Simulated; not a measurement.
# NbC: response to strain, part 2 of 2

NbC is deformed so: equal xx and yy strain of -1 %. What stress and forces result, by LAPW, PAW and all-electron datasets made for the crystal?

DFT PBE; a database cell (COD). «Crystal datasets» are all-electron PAW datasets made for this crystal.

**5. Datasets made for this crystal**

The input, input.yaml:

```yaml
crystal:
  lattice:
    - [0.0, 2.178, 2.2]
    - [2.178, 0.0, 2.2]
    - [2.178, 2.178, 0.0]
  atoms:
    - { symbol: Nb, position: [0.0, 0.0, 0.0] }
    - { symbol: C, position: [0.5, 0.5, 0.5] }
kpoints:
  mp_grid: { grid: [14, 14, 14] }
scf:
  occupations: { method: fermi_dirac, width: 0.08 }
hamiltonian:
  xc: pbe
  pseudopotentials: { kind: all_electron, datasets: crystal }
output:
  forces: true
  stress: true
  eigenvalues: true
  efg: { contact_densities: true }
```

Run with:

```console
> dft run input.yaml --threads 1 --pin off --max-ram 3072MiB --backend cpu --events-out ev --progress --plain --runs-dir out
```

The program printed:

```text
hamiltonian.pseudopotentials.datasets: crystal makes datasets for this crystal and solves the spheres of its atoms anew in each pass: cutoff 340.0 eV, the density's 1360.0 eV; for an error of 0.50 meV an atom under PBE, 1.0 meV for the cell; an energy difference from a run of another recipe may be off by several times the error for the cell, under r2SCAN by more, where some 0.1 meV an atom stays at smaller errors; C in spheres of 0.958 Å, 4 of its electrons in bands; Nb in spheres of 1.217 Å, 13 of its electrons in bands
band count auto-derived: 15 (N_el = 17.0; filled up to band 9; 13 by the electrons, moments and atoms)
Nb: output.efg is read without spin–orbit coupling, which moves field gradients at and beside such atoms by some per cent and up to a factor of two; PAW files take it under magnetization.noncollinear and magnetization.spin_orbit
Engine: dft
Pseudopotentials: kind: all_electron
Pseudopotential: Nb, paw, valence charge 13, recommended cutoff 340 eV (normal), Koelling and Harmon's equation, gaussian nucleus
Pseudopotential: C, paw, valence charge 4, recommended cutoff 340 eV (normal), Koelling and Harmon's equation, gaussian nucleus
Functional definition: PBE
  parameter kappa = 0.804
  parameter beta = 0.06672455060314922
  exchange = pbe_x(kappa = kappa, mu = beta*pi^2/3)
  correlation = pbe_c(beta = beta)
Crystal: 2 atoms, lattice volume = 20.872 Å³
Basis set: ecut = 340 eV, 307 PW (Γ), exchange–correlation on 40×40×40 points (8 copies of the dense FFT grid, shifted against one another)
Bands: 15, of which v1, the nominal top of the filled ones, is band 9 counted from 1 (8 counted from 0)
Symmetry: 16 space group operations
Space group: I4/mmm (ITA 139), of the structure as read, at distance tolerance 2.8e-5 Å
k-points: 244 of 2744
Non-local potential: Nb, projectors of the file, l = 0: 2, l = 1: 2, l = 2: 1
Non-local potential: C, projectors of the file, l = 0: 1, l = 1: 1
PAW form: soft (Blöchl's): semilocal exchange-correlation on the pseudo side does not see the compensation charge
PAW one-centre angular grid: Nb, 590 points (default); XC on its mesh's 1847 points in the sphere
PAW one-centre angular grid: C, 110 points (default); XC on its mesh's 1955 points in the sphere
Initial density: superposition of atomic densities (neutral atoms: chi_scale 0, normalization atom)
Initial wavefunctions: pseudopotential atomic-orbital guess
Functional: x = pbe(κ = 0.804, μ = 0.2195149727645171), c = pbe(β = 0.06672455060314922)
iter 1 solved again at ethr=9.09e-2 eV; its pass at ethr=1.00e-1 eV (dr2=1.54e1 eV) is discarded
SCF iter   1: F=—  HF=-104987.117132 eV  |F-HF|=—  |Δ(HF+E_count)|=         —  Δρ=2.29e-1  dr2=1.48e1  ethr=9.09e-2  ⟨swp⟩=2.0  Hψ=19955  notcnv=0
preconditioner: auto → none  [metal: Δε(μ)=0.011 eV  Ē_g=22.932 eV  σ=0.080 eV  W_gap=0.03  n_scr=8 (ndim 8)  ℏωp=31.5 eV  f_vac=0.000  D(μ)=0.71/eV (n_scr^D=0)  sad-step TF]
iter 2 solved again at ethr=8.20e-3 eV; its pass at ethr=8.71e-2 eV (dr2=1.39e0 eV) is discarded
SCF iter   2: F=—  HF=-104983.854187 eV  |F-HF|=—  |Δ(HF+E_count)|=    3.26e0  Δρ=7.03e-2  dr2=1.38e0  ethr=8.20e-3  ⟨swp⟩=2.2  Hψ=14699  notcnv=0  defer=16
SCF iter   3: F=—  HF=-104983.581346 eV  |F-HF|=—  |Δ(HF+E_count)|=   2.73e-1  Δρ=4.31e-2  dr2=3.54e-1  ethr=8.13e-3  ⟨swp⟩=3.2  Hψ=9323  notcnv=0  defer=19
SCF iter   4: F=—  HF=-104983.548175 eV  |F-HF|=—  |Δ(HF+E_count)|=   3.32e-2  Δρ=1.40e-2  dr2=2.62e-2  ethr=2.08e-3  ⟨swp⟩=2.2  Hψ=7363  notcnv=0  defer=23
SCF iter   5: F=—  HF=-104983.544207 eV  |F-HF|=—  |Δ(HF+E_count)|=   3.97e-3  Δρ=3.36e-3  dr2=1.62e-3  ethr=1.54e-4  ⟨swp⟩=2.7  Hψ=9792  notcnv=0  defer=13
SCF iter   6: F=—  HF=-104983.545054 eV  |F-HF|=—  |Δ(HF+E_count)|=   8.47e-4  Δρ=8.40e-4  dr2=7.05e-5  ethr=9.54e-6  ⟨swp⟩=2.8  Hψ=6091  notcnv=0  defer=3
SCF iter   7: F=—  HF=-104983.545055 eV  |F-HF|=—  |Δ(HF+E_count)|=   4.07e-7  Δρ=1.95e-4  dr2=3.65e-6  ethr=4.15e-7  ⟨swp⟩=2.3  Hψ=8815  notcnv=0  defer=5
SCF iter   8: F=-104983.545055 eV  HF=-104983.545055 eV  |F-HF|=1.06e-8  |Δ(HF+E_count)|=   5.13e-7  Δρ=1.86e-5  dr2=3.78e-8  ethr=2.15e-8  ⟨swp⟩=2.8  Hψ=6136  notcnv=0
SCF 1 converged in 8 iterations: F = -104983.545055 eV  dr2 = 3.78e-8
  Residual-converged pass: ⟨swp⟩=3.6  Hψ=8110  notcnv=0  max |occ|·‖R‖ = 5.3e-6 eV (tolerance 5.3e-6 eV)  dr2=3.63e-8  dr2_onsite=4.85e-8  max |Δocc| = 5.5e-8
SCF converged after 8 iterations
Free energy (F): -104983.545055 eV
Harris-Foulkes:  -104983.545055 eV  (|F-HF|=1.06e-8)
Internal energy: -104983.531475 eV  (E = F + TS)
E sigma→0 (E₀):  -104983.538265 eV
Entropy (-TS):   -0.013580 eV (-6.790 meV/atom)
Past the cutoff: the bands carry plane waves up to 1.75 times it, of which those up to 1.5 times it add -0.000423 eV an atom, each by itself; the spheres take 0.000152 eV an atom off the energy for waves past 1.75 times it
By the cutoff:   a pressure is off by up to 0.007 GPa (1.2 times the spheres' own share and the shells' term, over an atom's volume, and 0.004 GPa: a bound that held against runs at twice the plane waves)
Past the cutoffs: a stress includes 0.0020 GPa for waves and charges beyond them, in addition to the slope of what the spheres take
In the spheres:  the bands' charges fall short by 5.7e-7 e at most (sound up to 1e-3)
Fermi energy:    22.233214 eV
--- Per-component energies (eV) ---
  The terms above E_closure are by the made datasets' own strengths, without shells solved beside the bands.
--- Forces (eV/Å), atoms counted from 1 ---
  atom   1  Nb     0.00000000     0.00000000     0.00000000
  atom   2  C     -0.00000000    -0.00000000     0.00000000
  max |Σ_I F_I| component: 4.54e-30 eV/Å
--- Stress (GPa, compression-positive) ---
       29.968797       0.000000      -0.000000
        0.000000      29.968797      -0.000000
       -0.000000      -0.000000      22.523846
  P = ⅓ Tr σ = 27.4871 GPa (274.871 kbar)
--- PAW observables at the nuclei: V_zz in 10²¹ V/m², potentials from the cell's mean, atoms counted from 1 ---
  atom   1  Nb V_zz =    +2.033047   η = 0.0000   by run symmetry: allowed
            electrostatic potential = -6146.289150 V   contact ρ = 540970.987201 e/Å³
  atom   2  C  V_zz =    +0.160910   η = 0.0000   by run symmetry: allowed
            electrostatic potential = -428.305715 V   contact ρ = 869.507467 e/Å³
--- Band table (eV; the first three rows and the last of 244) ---
  k-point 0: bands = ["-33.4276", "-9.0902", "-9.0890", "-9.0890", "8.4016", "20.6770", "20.7950", "20.7950", "21.8480", "21.9165", "21.9165", "22.5357", "22.6599", "30.6345"]
  k-point 1: bands = ["-33.4205", "-9.1468", "-9.0953", "-9.0937", "8.5451", "20.1391", "20.4426", "20.5264", "21.2553", "21.2951", "22.2562", "23.7089", "23.8290", "30.8676"]
  k-point 2: bands = ["-33.4005", "-9.3048", "-9.1107", "-9.1067", "8.9566", "19.0420", "19.4397", "19.5025", "21.4846", "21.5212", "22.7228", "25.3048", "25.4443", "31.4366"]
  k-point 243: bands = ["-33.2379", "-10.0222", "-9.4411", "-9.4411", "9.6469", "17.6345", "18.2691", "20.9094", "20.9094", "24.4030", "25.7951", "25.7951", "29.3958", "33.2609"]
```

Wall time 20 s (1 thread of Intel Xeon Platinum 8375C at 2.90GHz (Ice Lake), shared host); peak memory 0.63 GiB.

This run gives: pressure 27.49 GPa; no gap; Vzz Nb1 2.03 (η = 0.00), C2 0.16 (η = 0.00) (10²¹ V/m²).

**6. Stress and forces compared**

Stress (GPa, compression positive):

| method | xx | yy | zz | yz | xz | xy |
| --- | --- | --- | --- | --- | --- | --- |
| LAPW | 29.97 | 29.97 | 22.52 | 0.00 | 0.00 | 0.00 |
| PAW | 30.01 | 30.01 | 22.56 | 0.00 | 0.00 | 0.00 |
| crystal datasets | 29.97 | 29.97 | 22.52 | 0.00 | 0.00 | 0.00 |

```
          method  pressure (GPa)  Vzz Nb1 (10²¹ V/m²)  Vzz C2 (10²¹ V/m²)  SCF cycles, all passes
            LAPW           27.48                    –                   –                      10
             PAW           27.52                 1.99                0.16                       6
crystal datasets           27.49                 2.03                0.16                       8
```

**7. Summary of results**

This closing draws on all 2 parts.

```
                                 quantity                                              value
                                 pressure  LAPW 27.48, PAW 27.52, crystal datasets 27.49 GPa
largest shear or deviatoric stress (LAPW)                                           4.96 GPa
```

**Reading.** The largest part of the stress beyond the pressure is 4.96 GPa in size, in the zz component; the atoms are carried along and not relaxed. No run of the undeformed cell stands beside it, so the pressure holds what the given cell had before the change. PAW: stress within 0.04 GPa of LAPW. Crystal datasets: stress within 0.01 GPa of LAPW.
